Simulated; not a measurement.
# GaP₂H (triplet): one geometry, many settings

What do other methods and options give for GaP₂H (triplet) at this geometry, and how long do they take?

Method: the settings change from run to run; program: unnamed code, Gaussian basis.

23 further runs of the same task are left out: 5 for a known fault of the program, 7 that didn't finish, 11 set aside as unsound or not needed.

## Step 1: The system

The geometry is a PBE0/def2-TZVP stationary point (not a proven minimum) of the parent state, kept for this charge and spin. No spin-orbit coupling is included. The filled d shell of Ga may be among the frozen orbitals whatever the setting's name suggests; the logs give the count.

4 atoms, charge 0, spin multiplicity 3.

Atoms are counted from 1 here; the program's logs count them from 0.

Bond lengths: Ga1–P2 2.530 Å, Ga1–P3 2.598 Å, P2–P3 2.012 Å, P3–H4 1.430 Å. Angles: P2–Ga1–P3 46.2°, Ga1–P2–P3 68.7°, Ga1–P3–P2 65.1°, Ga1–P3–H4 171.4°, P2–P3–H4 106.3°.

## Step 2: MP2 on UHF/STO-3G

The input, in.yaml:

```yaml
crystal:
  periodic: [false, false, false]
  atoms:
    - {symbol: Ga, position_ang: [0.000000, -0.076559, 1.127333]}
    - {symbol: P, position_ang: [0.000000, 1.104224, -1.109985]}
    - {symbol: P, position_ang: [0.000000, -0.894896, -1.338266]}
    - {symbol: H, position_ang: [0.000000, -1.136760, -2.747692]}
basis:
  gaussian: {orbitals: STO-3G, point_charges: [{charge: -1.00, position_ang: [4.935, -0.947, 0.304]}]}
magnetization: {spin_polarized: true, initial_magnetization: 2}
correlation: {method: mp2, electrons: all}
```

The run is started by

```bash
$ dft run in.yaml --threads 1 --pin off --events-out ev --progress --plain --max-ram 2393MiB
```

Output:

```text
Functional definition: HF
  name "HF"
  cite "Fock, Z. Phys. 61, 126 (1930) doi:10.1007/BF01340294"
  parent pbe
  exchange = exact_x
  correlation = 0
380 factors; integrals over basis functions are off by at most 5.0e-5 eV
mean field evaluation 1: about -70071.5122 eV, gradient 7.2e0 eV
mean field evaluation 2: about -70071.5398 eV, gradient 7.2e0 eV
mean field evaluation 4: about -70072.7293 eV, gradient 2.9e0 eV
mean field evaluation 8: about -70072.6453 eV, gradient 1.5e0 eV
mean field evaluation 16: about -70078.2713 eV, gradient 2.8e-2 eV
mean field evaluation 32: about -70071.9378 eV, gradient 6.4e0 eV
mean field evaluation 64: about -70078.9300 eV, gradient 1.5e-1 eV
mean field evaluation 96: about -70079.2591 eV, gradient 7.8e-2 eV
mean field evaluation 128: about -70077.9192 eV, gradient 4.9e0 eV
mean field evaluation 160: about -70078.9970 eV, gradient 2.4e0 eV
mean field evaluation 192: about -70072.5853 eV, gradient 1.8e0 eV
mean field -70079.25997813 eV, -2575.3653027678 hartree, gradient 2.3e-6 eV, S^2 2.789037; 13 other end points of the search recorded, 0 dependent functions left out
reference -70079.25997813 eV, -2575.3653027678 hartree; 32, 30 occupied and 5, 7 virtual orbitals, 380 factors
second order -2.12430453 eV of doubles, -0.00000000 eV of singles
Total energy: -70081.38428266 eV, -2575.4433695194 hartree
```

Wall time 6.5 s (1 thread of Arm Neoverse V2, shared host).

From the report: ⟨S²⟩ of the determinant 2.789 (pure triplet: 2.00). The determinant is far from a pure spin state, so its energy mixes those of several spin states (harmless only where they are near-degenerate, as at dissociation).

## Step 3: CCSD on UHF/cc-pVDZ

Edit in.yaml of step 2 so:

```diff
@@ -8,4 +8,5 @@
 basis:
-  gaussian: {orbitals: STO-3G, point_charges: [{charge: -1.00, position_ang: [4.935, -0.947, 0.304]}]}
+  gaussian: {orbitals: cc-pVDZ}
 magnetization: {spin_polarized: true, initial_magnetization: 2}
-correlation: {method: mp2, electrons: all}
+correlation: {method: ccsd, electrons: outside_noble_gas, diis_vectors: 12}
+scf: {omitted_lower_state_checks: [cluster_reference]}
```

Same command.

Output:

```text
Functional definition: HF
  name "HF"
  cite "Fock, Z. Phys. 61, 126 (1930) doi:10.1007/BF01340294"
  parent pbe
  exchange = exact_x
  correlation = 0
these checks for a lower state are left out or cut short: cluster_reference
753 factors; integrals over basis functions are off by at most 1.2e-3 eV
mean field evaluation 1: about -70890.5681 eV, gradient 9.3e0 eV
mean field evaluation 2: about -70890.5973 eV, gradient 9.3e0 eV
mean field evaluation 4: about -70891.7858 eV, gradient 1.6e0 eV
mean field evaluation 8: about -70891.8545 eV, gradient 1.9e-1 eV
mean field evaluation 16: about -70891.8573 eV, gradient 2.4e-6 eV
mean field evaluation 32: about -70891.0251 eV, gradient 1.9e-1 eV
mean field evaluation 64: about -70891.0400 eV, gradient 7.6e-1 eV
mean field -70891.85725501 eV, -2605.2277018947 hartree, gradient 2.4e-6 eV, S^2 2.107283; 11 other end points of the search recorded, 0 dependent functions left out
24 core orbitals not correlated: weight in the atoms' cores, before any rotation towards them, 0.998 or more for the frozen orbitals, at most 0.002 for the correlated occupied ones
reference -70891.85725501 eV, -2605.2277018947 hartree; 8, 6 occupied and 36, 38 virtual orbitals, 753 factors
second order -6.85662125 eV of doubles, -0.00000000 eV of singles
cycle   1  -7.52961817 eV  change   -6.7e-1 eV  update   9.7e-2
cycle   2  -7.88234287 eV  change   -3.5e-1 eV  update   4.0e-2
cycle   3  -7.94907187 eV  change   -6.7e-2 eV  update   2.1e-2
cycle   4  -7.95281736 eV  change   -3.7e-3 eV  update   1.1e-2
cycle   5  -7.95519946 eV  change   -2.4e-3 eV  update   5.3e-3
cycle   6  -7.95648641 eV  change   -1.3e-3 eV  update   3.1e-3
cycle   7  -7.95722860 eV  change   -7.4e-4 eV  update   2.1e-3
cycle   8  -7.95793390 eV  change   -7.1e-4 eV  update   1.4e-3
cycle   9  -7.95771623 eV  change    2.2e-4 eV  update   7.1e-4
cycle  10  -7.95774802 eV  change   -3.2e-5 eV  update   3.0e-4
cycle  11  -7.95781047 eV  change   -6.2e-5 eV  update   1.3e-4
cycle  12  -7.95780808 eV  change    2.4e-6 eV  update   8.0e-5
cycle  13  -7.95778835 eV  change    2.0e-5 eV  update   5.5e-5
cycle  14  -7.95780085 eV  change   -1.2e-5 eV  update   3.7e-5
cycle  15  -7.95780028 eV  change    5.6e-7 eV  update   2.0e-5
cycle  16  -7.95780452 eV  change   -4.2e-6 eV  update   8.7e-6
Total energy: -70899.81505952 eV, -2605.5201458168 hartree
Checks for a lower state left out: cluster_reference
```

Wall time 8 s (1 thread of Arm Neoverse V2, shared host).

From the report: ⟨S²⟩ of the determinant 2.107 (pure triplet: 2.00); correlation -7.9578 eV; T1 0.029; largest double amplitude 0.04.

## Step 4: CASCI(6,5)/STO-3G

The input, in.yaml:

```yaml
crystal:
  periodic: [false, false, false]
  atoms:
    - {symbol: Ga, position_ang: [0.000000, -0.076559, 1.127333]}
    - {symbol: P, position_ang: [0.000000, 1.104224, -1.109985]}
    - {symbol: P, position_ang: [0.000000, -0.894896, -1.338266]}
    - {symbol: H, position_ang: [0.000000, -1.136760, -2.747692]}
basis:
  gaussian: {orbitals: STO-3G, fitting: {mean_field: def2-universal-jkfit}, point_charges: [{charge: 0.50, position_ang: [3.453, -0.701, -0.366]}]}
magnetization: {spin_polarized: false, initial_magnetization: 2}
correlation: {active_space: {window: {electrons: 6, orbitals: 5}, fixed_orbitals: true}}
```

Same command.

Output:

```text
Functional definition: HF
  name "HF"
  cite "Fock, Z. Phys. 61, 126 (1930) doi:10.1007/BF01340294"
  parent pbe
  exchange = exact_x
  correlation = 0
540 factors; integrals over basis functions are off by at most 1.6e-2 eV
mean field evaluation 1: about -70071.4591 eV, gradient 1.1e1 eV
mean field evaluation 2: about -70071.7937 eV, gradient 8.8e0 eV
mean field evaluation 4: about -70073.6337 eV, gradient 1.0e1 eV
mean field evaluation 8: about -70073.6336 eV, gradient 1.0e1 eV
mean field evaluation 16: about -70078.3071 eV, gradient 5.6e-2 eV
mean field evaluation 32: about -70078.2930 eV, gradient 2.5e-1 eV
mean field evaluation 64: about -70075.0678 eV, gradient 3.7e0 eV
mean field evaluation 96: about -70078.3020 eV, gradient 5.0e-2 eV
mean field evaluation 128: about -70072.1503 eV, gradient 3.2e0 eV
mean field -70078.30757764 eV, -2575.3303026953 hartree, gradient 7.3e-7 eV, S^2 2.000000; 11 other end points of the search recorded, 0 dependent functions left out
reference -70078.30757764 eV, -2575.3303026953 hartree; 32, 30 occupied and 5, 7 virtual orbitals, 540 factors
state -70078.36816405 eV, -2575.3325292048 hartree
Total energy: -70078.36816405 eV, -2575.3325292048 hartree
```

It took 8.5 s on 1 thread of Arm Neoverse V2, shared host.

From the report: 100 determinants; active occupations 2.00, 1.99, 1.00, 1.00, 0.01.

## Step 5: CCSD on ROHF/cc-pVDZ

The input, in.yaml:

```yaml
crystal:
  periodic: [false, false, false]
  atoms:
    - {symbol: Ga, position_ang: [0.000000, -0.076559, 1.127333]}
    - {symbol: P, position_ang: [0.000000, 1.104224, -1.109985]}
    - {symbol: P, position_ang: [0.000000, -0.894896, -1.338266]}
    - {symbol: H, position_ang: [0.000000, -1.136760, -2.747692]}
basis:
  gaussian: {orbitals: cc-pVDZ}
magnetization: {spin_polarized: false, initial_magnetization: 2}
correlation: {method: ccsd, electrons: outside_noble_gas, diis_vectors: 2}
```

Same command.

Output:

```text
Functional definition: HF
  name "HF"
  cite "Fock, Z. Phys. 61, 126 (1930) doi:10.1007/BF01340294"
  parent pbe
  exchange = exact_x
  correlation = 0
753 factors; integrals over basis functions are off by at most 1.2e-3 eV
mean field evaluation 1: about -70890.5414 eV, gradient 1.1e1 eV
mean field evaluation 2: about -70890.5697 eV, gradient 1.1e1 eV
mean field evaluation 4: about -70891.4852 eV, gradient 1.6e0 eV
mean field evaluation 8: about -70891.5135 eV, gradient 2.8e-1 eV
mean field evaluation 16: about -70891.5158 eV, gradient 2.7e-6 eV
mean field evaluation 32: about -70890.8102 eV, gradient 1.2e-2 eV
mean field evaluation 64: about -70891.5069 eV, gradient 4.2e-1 eV
mean field evaluation 96: about -70890.3063 eV, gradient 3.1e0 eV
mean field evaluation 128: about -70887.0142 eV, gradient 9.1e0 eV
mean field evaluation 160: about -70890.4345 eV, gradient 4.3e-1 eV
mean field evaluation 192: about -70890.0279 eV, gradient 1.9e-2 eV
mean field evaluation 224: about -70888.4860 eV, gradient 3.1e0 eV
mean field evaluation 256: about -70885.6050 eV, gradient 1.4e-3 eV
mean field evaluation 288: about -70887.8102 eV, gradient 8.9e-3 eV
mean field evaluation 320: about -70887.3064 eV, gradient 5.0e0 eV
mean field evaluation 352: about -70887.8782 eV, gradient 1.9e-1 eV
mean field evaluation 384: about -70890.8099 eV, gradient 1.2e-1 eV
mean field evaluation 416: about -70890.4884 eV, gradient 6.3e-2 eV
mean field evaluation 448: about -70890.0279 eV, gradient 3.1e-4 eV
mean field evaluation 480: about -70887.8805 eV, gradient 2.9e-3 eV
mean field evaluation 512: about -70888.0680 eV, gradient 2.7e-3 eV
mean field evaluation 544: about -70887.7583 eV, gradient 9.3e-1 eV
mean field evaluation 576: about -70885.9680 eV, gradient 1.6e1 eV
mean field evaluation 608: about -70890.3644 eV, gradient 9.5e-1 eV
mean field evaluation 640: about -70890.0269 eV, gradient 8.0e-2 eV
mean field evaluation 672: about -70887.8805 eV, gradient 1.1e-2 eV
mean field evaluation 704: about -70888.2411 eV, gradient 1.4e-1 eV
mean field evaluation 736: about -70888.4349 eV, gradient 2.9e0 eV
mean field evaluation 768: about -70887.8101 eV, gradient 2.5e-2 eV
mean field evaluation 800: about -70890.4121 eV, gradient 1.5e-3 eV
mean field -70891.51580483 eV, -2605.2151538321 hartree, gradient 2.7e-6 eV, S^2 2.000000; 19 other end points of the search recorded, 0 dependent functions left out
mean field evaluation 832: about -70890.0666 eV, gradient 8.2e0 eV
mean field evaluation 864: about -70891.0266 eV, gradient 1.1e-2 eV
determinant -70891.51580483 eV, -2605.2151538321 hartree, with singles and doubles -70899.79867883 eV, -2605.5195438373 hartree
determinant -70890.81016336 eV, -2605.1892219866 hartree, with singles and doubles -70898.63969272 eV, -2605.4769518835 hartree
determinant -70890.48864278 eV, -2605.1774063230 hartree, with singles and doubles -70898.82804845 eV, -2605.4838738288 hartree
determinant -70890.41206708 eV, -2605.1745922181 hartree, with singles and doubles -70898.97332528 eV, -2605.4892126538 hartree
determinant -70890.02791958 eV, -2605.1604750578 hartree, with singles and doubles -70898.44676216 eV, -2605.4698618161 hartree
determinant -70888.57126966 eV, -2605.1069441608 hartree, with singles and doubles -70896.92539983 eV, -2605.4139527819 hartree
determinant -70888.24169009 eV, -2605.0948323347 hartree, with singles and doubles -70896.57802388 eV, -2605.4011869511 hartree
determinant -70888.06797589 eV, -2605.0884484558 hartree, with singles and doubles -70896.06426464 eV, -2605.3823066472 hartree
24 core orbitals not correlated: weight in the atoms' cores, before any rotation towards them, 0.998 or more for the frozen orbitals, at most 0.002 for the correlated occupied ones
reference -70891.51580483 eV, -2605.2151538321 hartree; 8, 6 occupied and 36, 38 virtual orbitals, 753 factors
second order -7.17749773 eV of doubles, -0.14962893 eV of singles
cycle   1  -8.28261494 eV  change    2.6e-4 eV  update   2.4e-3
cycle   2  -8.28300649 eV  change   -3.9e-4 eV  update   2.0e-3
cycle   3  -8.28254513 eV  change    4.6e-4 eV  update   1.4e-3
cycle   4  -8.28293979 eV  change   -3.9e-4 eV  update   7.3e-4
cycle   5  -8.28348163 eV  change   -5.4e-4 eV  update   4.7e-4
cycle   6  -8.28365574 eV  change   -1.7e-4 eV  update   2.5e-4
cycle   7  -8.28367994 eV  change   -2.4e-5 eV  update   1.6e-4
cycle   8  -8.28363856 eV  change    4.1e-5 eV  update   1.2e-4
cycle   9  -8.28359857 eV  change    4.0e-5 eV  update   7.9e-5
cycle  10  -8.28355850 eV  change    4.0e-5 eV  update   6.6e-5
cycle  11  -8.28353170 eV  change    2.7e-5 eV  update   5.2e-5
cycle  12  -8.28351149 eV  change    2.0e-5 eV  update   4.0e-5
cycle  13  -8.28351388 eV  change   -2.4e-6 eV  update   2.9e-5
cycle  14  -8.28351432 eV  change   -4.4e-7 eV  update   2.2e-5
cycle  15  -8.28351809 eV  change   -3.8e-6 eV  update   1.2e-5
Total energy: -70899.79932291 eV, -2605.5195675070 hartree
```

Wall time 29 s (1 thread of Arm Neoverse V2, shared host).

From the report: correlation -8.2835 eV; T1 0.030; largest double amplitude 0.04.

## Step 6: MRCISD+Q(relaxed)(4,6)/STO-3G

Edit in.yaml of step 5 so:

```diff
@@ -8,4 +8,5 @@
 basis:
-  gaussian: {orbitals: cc-pVDZ}
+  gaussian: {orbitals: STO-3G}
 magnetization: {spin_polarized: false, initial_magnetization: 2}
-correlation: {method: ccsd, electrons: outside_noble_gas, diis_vectors: 2}
+hamiltonian: {pseudopotentials: {relativity: none}}
+correlation: {method: fic_mrcisd_q_relaxed, electrons: valence, active_space: {window: {electrons: 4, orbitals: 6}}}
```

The command is unchanged.

Output:

```text
Functional definition: HF
  name "HF"
  cite "Fock, Z. Phys. 61, 126 (1930) doi:10.1007/BF01340294"
  parent pbe
  exchange = exact_x
  correlation = 0
379 factors; integrals over basis functions are off by at most 5.0e-5 eV
mean field evaluation 1: about -70071.4247 eV, gradient 1.1e1 eV
mean field evaluation 2: about -70071.4551 eV, gradient 1.1e1 eV
mean field evaluation 4: about -70073.2513 eV, gradient 9.7e0 eV
mean field evaluation 8: about -70073.9027 eV, gradient 1.1e1 eV
mean field evaluation 16: about -70078.3190 eV, gradient 1.7e-1 eV
mean field evaluation 32: about -70078.3198 eV, gradient 8.2e-3 eV
mean field evaluation 64: about -70078.3176 eV, gradient 3.8e-2 eV
mean field evaluation 96: about -70077.6335 eV, gradient 7.7e0 eV
mean field evaluation 128: about -70077.4802 eV, gradient 1.9e-1 eV
mean field evaluation 160: about -70071.8596 eV, gradient 1.3e1 eV
mean field -70078.31979230 eV, -2575.3307515757 hartree, gradient 2.0e-6 eV, S^2 2.000000; 14 other end points of the search recorded, 0 dependent functions left out
reference -70078.31979230 eV, -2575.3307515757 hartree; 32, 30 occupied and 5, 7 virtual orbitals, 379 factors
state -70079.64029992 eV, -2575.3792793356 hartree
contracted CI cycle   1: correlation 0.00000000 eV, 0.0000000000 hartree, residual 9.33e0 eV
contracted CI cycle   2: correlation -2.53885350 eV, -0.0933011451 hartree, residual 2.68e0 eV
contracted CI cycle   3: correlation -2.78579468 eV, -0.1023760660 hartree, residual 1.01e0 eV
contracted CI cycle   4: correlation -2.82432946 eV, -0.1037921932 hartree, residual 3.77e-1 eV
contracted CI cycle   5: correlation -2.82906433 eV, -0.1039661964 hartree, residual 2.00e-1 eV
contracted CI cycle   6: correlation -2.83087778 eV, -0.1040328397 hartree, residual 1.29e-1 eV
contracted CI cycle   7: correlation -2.83178930 eV, -0.1040663374 hartree, residual 9.66e-2 eV
contracted CI cycle   8: correlation -2.83227622 eV, -0.1040842312 hartree, residual 6.90e-2 eV
contracted CI cycle   9: correlation -2.83250974 eV, -0.1040928130 hartree, residual 3.89e-2 eV
contracted CI cycle  10: correlation -2.83258284 eV, -0.1040954995 hartree, residual 2.24e-2 eV
contracted CI cycle  11: correlation -2.83260562 eV, -0.1040963364 hartree, residual 1.24e-2 eV
contracted CI cycle  12: correlation -2.83261163 eV, -0.1040965575 hartree, residual 7.46e-3 eV
contracted CI cycle  13: correlation -2.83261401 eV, -0.1040966448 hartree, residual 4.76e-3 eV
contracted CI cycle  14: correlation -2.83261507 eV, -0.1040966837 hartree, residual 3.11e-3 eV
contracted CI cycle  15: correlation -2.83261554 eV, -0.1040967012 hartree, residual 2.07e-3 eV
state -70079.64029992 eV, -2575.3792793356 hartree; corrected -70082.79164832 eV, -2575.4950892536 hartree
state -70078.87598779 eV, -2575.3511913832 hartree
contracted CI cycle   1: correlation 0.00000000 eV, 0.0000000000 hartree, residual 1.05e1 eV
contracted CI cycle   2: correlation -3.05137332 eV, -0.1121359014 hartree, residual 3.01e0 eV
contracted CI cycle   3: correlation -3.37907289 eV, -0.1241786384 hartree, residual 1.26e0 eV
contracted CI cycle   4: correlation -3.44401317 eV, -0.1265651496 hartree, residual 6.53e-1 eV
contracted CI cycle   5: correlation -3.46086099 eV, -0.1271842956 hartree, residual 3.17e-1 eV
contracted CI cycle   6: correlation -3.46467181 eV, -0.1273243404 hartree, residual 1.43e-1 eV
contracted CI cycle   7: correlation -3.46545200 eV, -0.1273530121 hartree, residual 7.32e-2 eV
contracted CI cycle   8: correlation -3.46566467 eV, -0.1273608276 hartree, residual 5.16e-2 eV
contracted CI cycle   9: correlation -3.46578974 eV, -0.1273654236 hartree, residual 4.05e-2 eV
contracted CI cycle  10: correlation -3.46588177 eV, -0.1273688059 hartree, residual 2.75e-2 eV
contracted CI cycle  11: correlation -3.46591276 eV, -0.1273699445 hartree, residual 1.32e-2 eV
contracted CI cycle  12: correlation -3.46591949 eV, -0.1273701921 hartree, residual 7.53e-3 eV
contracted CI cycle  13: correlation -3.46592194 eV, -0.1273702819 hartree, residual 4.64e-3 eV
contracted CI cycle  14: correlation -3.46592290 eV, -0.1273703172 hartree, residual 2.72e-3 eV
contracted CI cycle  15: correlation -3.46592321 eV, -0.1273703286 hartree, residual 1.63e-3 eV
state -70078.87598779 eV, -2575.3511913832 hartree; corrected -70082.84841963 eV, -2575.4971755607 hartree
state -70078.87598779 eV, -2575.3511913832 hartree; corrected -70082.84841963 eV, -2575.4971755607 hartree
the orbitals are reached from a further start. From the first start the search ends at -70079.63969602 eV, -2575.3792571430 hartree
WARN: the results are in doubt because another end's mean lies 0.764 eV lower, and its corrected mean 0.057 eV higher
Total energy: -70082.84841963 eV, -2575.4971755607 hartree
In doubt: another end's mean lies 0.764 eV lower, and its corrected mean 0.057 eV higher
```

Wall time 8.5 s (1 thread of Arm Neoverse V2, shared host).

From the report: 112 determinants; active occupations 1.93, 1.00, 1.00, 0.07, 0.00, 0.00. Mind the lines of doubt at the end of the log.

(Part 1 of 2 ends here.)
